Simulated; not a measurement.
# C2H6AlFO2: single points with varied inputs, part 2 of 2

Gaussian basis; the settings change from run to run.

### 7 SPW92/def2-TZVP

The input, in.yaml:

```yaml
crystal:
  periodic: [false, false, false]
  atoms:
    - {symbol: C, position_ang: [-1.234701, -1.590592, 0.559447]}
    - {symbol: O, position_ang: [-1.271360, -0.286897, 1.055322]}
    - {symbol: Al, position_ang: [-0.478035, 1.168663, 0.858954]}
    - {symbol: F, position_ang: [-0.993779, 2.425802, 1.774840]}
    - {symbol: O, position_ang: [0.791652, 1.461471, -0.183716]}
    - {symbol: C, position_ang: [1.572030, 0.794032, -1.128022]}
    - {symbol: H, position_ang: [-1.051493, -2.297060, 1.375357]}
    - {symbol: H, position_ang: [-0.452827, -1.736280, -0.195585]}
    - {symbol: H, position_ang: [-2.196533, -1.844939, 0.102735]}
    - {symbol: H, position_ang: [2.625329, 0.821809, -0.831073]}
    - {symbol: H, position_ang: [1.483355, 1.285510, -2.102167]}
    - {symbol: H, position_ang: [1.283262, -0.256619, -1.251893]}
basis:
  gaussian: {orbitals: def2-TZVP}
hamiltonian: {xc: {name: SPW92}}
output: {forces: true}
```

Started as:

```bash
dft run in.yaml --threads 4 --pin off --events-out ev --progress --plain --max-ram 10444MiB
```

Log, cut to the lines that bear on the results:

```text
Functional definition: SPW92
  name "SPW92"
  cite "Dirac, Proc. Camb. Phil. Soc. 26, 376 (1930) doi:10.1017/S0305004100016108"
  cite "Slater, Phys. Rev. 81, 385 (1951) doi:10.1103/PhysRev.81.385"
  cite "Perdew & Wang, Phys. Rev. B 45, 13244 (1992) doi:10.1103/PhysRevB.45.13244"
[...]
1341 factors; their error is unknown
[...]
mean field -15492.53750497 eV, -569.3402520884 hartree, gradient 6.1e-5 eV, S^2 0.000000; 0 other end points of the search recorded, 0 dependent functions left out
[...]
reference -15492.53755350 eV, -569.3402538721 hartree; 28, 28 occupied and 200, 200 virtual orbitals, 1341 factors
Total energy: -15492.53755350 eV, -569.3402538721 hartree
Atom 0 at    -1.234701    -1.590592     0.559447 Å, force     0.016822     0.500151     0.160593 eV/Å
Atom 1 at    -1.271360    -0.286897     1.055322 Å, force     0.026228    -0.021645    -0.029600 eV/Å
Atom 2 at    -0.478035     1.168663     0.858954 Å, force     0.021254    -0.057181    -0.038892 eV/Å
Atom 3 at    -0.993779     2.425802     1.774840 Å, force     0.028067    -0.068820    -0.050592 eV/Å
Atom 4 at     0.791652     1.461471    -0.183716 Å, force     0.002626    -0.039853    -0.016534 eV/Å
Atom 5 at     1.572030     0.794032    -1.128022 Å, force    -0.313871     0.216216     0.361027 eV/Å
Atom 6 at    -1.051493    -2.297060     1.375357 Å, force     0.049433    -0.216004     0.241204 eV/Å
Atom 7 at    -0.452827    -1.736280    -0.195585 Å, force     0.249995    -0.046695    -0.242264 eV/Å
Atom 8 at    -2.196533    -1.844939     0.102735 Å, force    -0.286264    -0.084050    -0.133827 eV/Å
Atom 9 at     2.625329     0.821809    -0.831073 Å, force     0.317280     0.008755     0.080935 eV/Å
Atom 10 at     1.483355     1.285510    -2.102167 Å, force    -0.018898     0.145032    -0.292893 eV/Å
Atom 11 at     1.283262    -0.256619    -1.251893 Å, force    -0.092671    -0.335905    -0.039158 eV/Å
Dipole moment:     0.215589    -0.519850    -0.380243 e Å
```

Wall time 0.6 s (4 threads of AMD EPYC 9R45, shared host); peak memory 0.28 GiB.

Largest force 0.526 eV/Å, dipole 3.26 D.

### 8 revPBE0/def2-SVPD

in.yaml: that of step 7 with these lines changed.

```diff
@@ -16,4 +16,4 @@
 basis:
-  gaussian: {orbitals: def2-TZVP}
-hamiltonian: {xc: {name: SPW92}}
+  gaussian: {orbitals: def2-SVPD}
+hamiltonian: {xc: {name: revPBE0}}
 output: {forces: true}
```

Launched as before.

Log, cut to the lines that bear on the results:

```text
Functional definition: revPBE0
  name "revPBE0"
  cite "Zhang & Yang, Phys. Rev. Lett. 80, 890 (1998) doi:10.1103/PhysRevLett.80.890"
  cite "Adamo & Barone, J. Chem. Phys. 110, 6158 (1999) doi:10.1063/1.478522"
  cite "Perdew, Burke & Ernzerhof, Phys. Rev. Lett. 77, 3865 (1996) doi:10.1103/PhysRevLett.77.3865"
[...]
1522 factors; their error is unknown
[...]
mean field -15569.88756859 eV, -572.1828144968 hartree, gradient 3.9e-5 eV, S^2 0.000000; 0 other end points of the search recorded, 0 dependent functions left out
[...]
reference -15569.88761583 eV, -572.1828162329 hartree; 28, 28 occupied and 153, 153 virtual orbitals, 1522 factors
Total energy: -15569.88761583 eV, -572.1828162329 hartree
Atom 0 at    -1.234701    -1.590592     0.559447 Å, force    -0.030929     0.137680     0.074720 eV/Å
Atom 1 at    -1.271360    -0.286897     1.055322 Å, force    -0.300836    -0.511327     0.090576 eV/Å
Atom 2 at    -0.478035     1.168663     0.858954 Å, force     0.083816    -0.211978    -0.151027 eV/Å
Atom 3 at    -0.993779     2.425802     1.774840 Å, force    -0.307870     0.750048     0.545976 eV/Å
Atom 4 at     0.791652     1.461471    -0.183716 Å, force     0.459003     0.134530    -0.366772 eV/Å
Atom 5 at     1.572030     0.794032    -1.128022 Å, force    -0.068783     0.102772     0.098979 eV/Å
Atom 6 at    -1.051493    -2.297060     1.375357 Å, force     0.039609    -0.179436     0.184681 eV/Å
Atom 7 at    -0.452827    -1.736280    -0.195585 Å, force     0.163143    -0.033186    -0.159074 eV/Å
Atom 8 at    -2.196533    -1.844939     0.102735 Å, force    -0.223225    -0.076337    -0.109397 eV/Å
Atom 9 at     2.625329     0.821809    -0.831073 Å, force     0.254514     0.000682     0.056006 eV/Å
Atom 10 at     1.483355     1.285510    -2.102167 Å, force    -0.009070     0.107300    -0.236965 eV/Å
Atom 11 at     1.283262    -0.256619    -1.251893 Å, force    -0.059373    -0.220748    -0.027703 eV/Å
Dipole moment:     0.220269    -0.531126    -0.388528 e Å
```

Wall time 1.1 s (4 threads of AMD EPYC 9R45, shared host); peak memory 0.5 GiB.

Largest force 0.977 eV/Å, dipole 3.33 D.

### 9 wB97X/cc-pVDZ

Set apart from the defaults: coordinates scaled by 0.92.

The input, in.yaml:

```yaml
crystal:
  periodic: [false, false, false]
  atoms:
    - {symbol: C, position_ang: [-1.135925, -1.463344, 0.514691]}
    - {symbol: O, position_ang: [-1.169652, -0.263945, 0.970896]}
    - {symbol: Al, position_ang: [-0.439792, 1.075170, 0.790238]}
    - {symbol: F, position_ang: [-0.914277, 2.231738, 1.632853]}
    - {symbol: O, position_ang: [0.728319, 1.344553, -0.169018]}
    - {symbol: C, position_ang: [1.446267, 0.730509, -1.037781]}
    - {symbol: H, position_ang: [-0.967374, -2.113295, 1.265329]}
    - {symbol: H, position_ang: [-0.416601, -1.597378, -0.179939]}
    - {symbol: H, position_ang: [-2.020810, -1.697344, 0.094516]}
    - {symbol: H, position_ang: [2.415303, 0.756065, -0.764587]}
    - {symbol: H, position_ang: [1.364687, 1.182669, -1.933994]}
    - {symbol: H, position_ang: [1.180601, -0.236089, -1.151741]}
basis:
  gaussian: {orbitals: cc-pVDZ}
hamiltonian: {xc: {name: wB97X}}
output: {forces: true}
```

Launched as before.

Log, cut to the lines that bear on the results:

```text
Functional definition: wB97X
  name "wB97X"
  cite "Chai & Head-Gordon, J. Chem. Phys. 128, 084106 (2008) doi:10.1063/1.2834918"
  cite "Becke, J. Chem. Phys. 107, 8554 (1997) doi:10.1063/1.475007"
[...]
  # The coefficients of nought are those of the uniform gas.
[...]
      + exact_x_lr(omega)
[...]
      + integral(e_c_pw_opposite_spin*poly(b97_u_opposite, 1, cos1, cos2, cos3, cos4))
1081 factors; integrals over basis functions are off by at most 9.3e-4 eV
332 factors; integrals over basis functions are off by at most 4.2e-6 eV
[...]
mean field -15577.90190242 eV, -572.4773358327 hartree, gradient 6.7e-5 eV, S^2 0.000000; 0 other end points of the search recorded, 0 dependent functions left out
[...]
reference -15577.90186423 eV, -572.4773344293 hartree; 28, 28 occupied and 90, 90 virtual orbitals, 1081 factors
Total energy: -15577.90186423 eV, -572.4773344293 hartree
[...]
Atom 2 at    -0.439792     1.075170     0.790238 Å, force     0.131453    -0.346416    -0.244681 eV/Å
Atom 3 at    -0.914277     2.231738     1.632853 Å, force    -2.589809     6.312716     4.598448 eV/Å
Atom 4 at     0.728319     1.344553    -0.169018 Å, force     1.464346     3.950380     0.092190 eV/Å
Atom 5 at     1.446267     0.730509    -1.037781 Å, force     1.119010    -0.543574    -1.206966 eV/Å
Atom 6 at    -0.967374    -2.113295     1.265329 Å, force     0.690618    -3.110360     3.050261 eV/Å
Atom 7 at    -0.416601    -1.597378    -0.179939 Å, force     3.058863    -0.797698    -3.035621 eV/Å
Atom 8 at    -2.020810    -1.697344     0.094516 Å, force    -3.748205    -1.358645    -1.885755 eV/Å
Atom 9 at     2.415303     0.756065    -0.764587 Å, force     4.320935    -0.045318     0.883257 eV/Å
Atom 10 at     1.364687     1.182669    -1.933994 Å, force    -0.106984     1.751977    -4.046546 eV/Å
Atom 11 at     1.180601    -0.236089    -1.151741 Å, force    -0.990526    -4.218780    -0.649381 eV/Å
Dipole moment:     0.197893    -0.477150    -0.349026 e Å
```

Wall time 1.5 s (4 threads of AMD EPYC 9R45, shared host); peak memory 0.35 GiB.

Largest force 8.228 eV/Å, dipole 2.99 D.

### 10 revPBE0/cc-pVTZ-DK

This run has high accuracy.

The input, in.yaml:

```yaml
crystal:
  periodic: [false, false, false]
  atoms:
    - {symbol: C, position_ang: [-1.234701, -1.590592, 0.559447]}
    - {symbol: O, position_ang: [-1.271360, -0.286897, 1.055322]}
    - {symbol: Al, position_ang: [-0.478035, 1.168663, 0.858954]}
    - {symbol: F, position_ang: [-0.993779, 2.425802, 1.774840]}
    - {symbol: O, position_ang: [0.791652, 1.461471, -0.183716]}
    - {symbol: C, position_ang: [1.572030, 0.794032, -1.128022]}
    - {symbol: H, position_ang: [-1.051493, -2.297060, 1.375357]}
    - {symbol: H, position_ang: [-0.452827, -1.736280, -0.195585]}
    - {symbol: H, position_ang: [-2.196533, -1.844939, 0.102735]}
    - {symbol: H, position_ang: [2.625329, 0.821809, -0.831073]}
    - {symbol: H, position_ang: [1.483355, 1.285510, -2.102167]}
    - {symbol: H, position_ang: [1.283262, -0.256619, -1.251893]}
basis:
  gaussian: {orbitals: cc-pVTZ-DK}
hamiltonian: {xc: {name: revPBE0}}
accuracy: high
output: {forces: true}
```

Same command.

Log, cut to the lines that bear on the results:

```text
Functional definition: revPBE0
  name "revPBE0"
  cite "Zhang & Yang, Phys. Rev. Lett. 80, 890 (1998) doi:10.1103/PhysRevLett.80.890"
  cite "Adamo & Barone, J. Chem. Phys. 110, 6158 (1999) doi:10.1063/1.478522"
  cite "Perdew, Burke & Ernzerhof, Phys. Rev. Lett. 77, 3865 (1996) doi:10.1103/PhysRevLett.77.3865"
[...]
4827 factors; integrals over basis functions are off by at most 1.8e-8 eV
[...]
mean field -15599.73731296 eV, -573.2797723696 hartree, gradient 6.9e-8 eV, S^2 0.000000; 0 other end points of the search recorded, 0 dependent functions left out
[...]
reference -15599.73731749 eV, -573.2797725362 hartree; 28, 28 occupied and 240, 240 virtual orbitals, 4827 factors
Total energy: -15599.73731749 eV, -573.2797725362 hartree
Relativity: scalar
Atom 0 at    -1.234701    -1.590592     0.559447 Å, force     0.007815    -0.129139    -0.054591 eV/Å
[...]
Atom 2 at    -0.478035     1.168663     0.858954 Å, force     0.042988    -0.112057    -0.078179 eV/Å
Atom 3 at    -0.993779     2.425802     1.774840 Å, force    -0.149457     0.364266     0.264775 eV/Å
Atom 4 at     0.791652     1.461471    -0.183716 Å, force     0.209071     0.168349    -0.128737 eV/Å
Atom 5 at     1.572030     0.794032    -1.128022 Å, force     0.075706    -0.072604    -0.094837 eV/Å
Atom 6 at    -1.051493    -2.297060     1.375357 Å, force    -0.004687    -0.010640    -0.001735 eV/Å
Atom 7 at    -0.452827    -1.736280    -0.195585 Å, force    -0.015745    -0.020353     0.006257 eV/Å
Atom 8 at    -2.196533    -1.844939     0.102735 Å, force    -0.001402    -0.012614    -0.000182 eV/Å
Atom 9 at     2.625329     0.821809    -0.831073 Å, force     0.007830    -0.001633    -0.009582 eV/Å
Atom 10 at     1.483355     1.285510    -2.102167 Å, force     0.009490    -0.002490    -0.007197 eV/Å
Atom 11 at     1.283262    -0.256619    -1.251893 Å, force     0.019349     0.009840    -0.014098 eV/Å
Dipole moment:     0.208391    -0.502522    -0.367602 e Å
```

It took 8 s on 4 threads of AMD EPYC 9R45, shared host; peak memory 2.1 GiB.

Largest force 0.474 eV/Å, dipole 3.15 D.

### 11 All runs side by side

```tsv
level	charge	multiplicity	geometry	functions	energy (eV)	time
wB97M-V/aug-pcseg-2	0	3	relaxed	418	-15578.212	3.2 min
PBE/def2-TZVPD	0	1	relaxed	291	-15574.454	8.5 s
wB97X/cc-pVTZ-DK	-1	2	shaken	268	-15601.366	8 s
B97/def2-SVP	0	1	scaled	118	-15570.372	1.9 s
PBE/cc-pVTZ	0	1	relaxed	268	-15574.015	0.7 s
SPW92/def2-TZVP	0	1	relaxed	228	-15492.538	0.6 s
revPBE0/def2-SVPD	0	1	relaxed	181	-15569.888	1.1 s
wB97X/cc-pVDZ	0	1	scaled	118	-15577.902	1.5 s
revPBE0/cc-pVTZ-DK	0	1	relaxed	268	-15599.737	8 s
```

### 12 Outcome

What follows sums up all 2 parts.

| quantity | value |
| --- | --- |
| runs | 9 |
| quickest | SPW92/def2-TZVP, 0.6 s |
| slowest | wB97M-V/aug-pcseg-2, 3.2 min |
| spread of total energies, same state and geometry | 107.2 eV |
| dipole, same state and geometry | 3.11 to 3.33 D |

In words: Run time spans a factor of 324, from SPW92/def2-TZVP to wB97M-V/aug-pcseg-2. The jobs differ in tasks and options as well as level. The totals spread over 107 eV; they can't be compared across methods or bases. Some of these runs are scalar-relativistic and others not, which shifts the totals of all-electron atoms past neon by several eV an atom and more; core potentials, where a basis has them, take the core out of the total altogether. At the PBE0-D4/def2-TZVP geometry and in the same state, the sound runs without point charges leave forces up to 0.98 eV/Å (revPBE0/def2-SVPD), against 8.2 eV/Å where the atoms were moved. At that geometry and state the dipole changes by 7 % between the lowest and highest value.
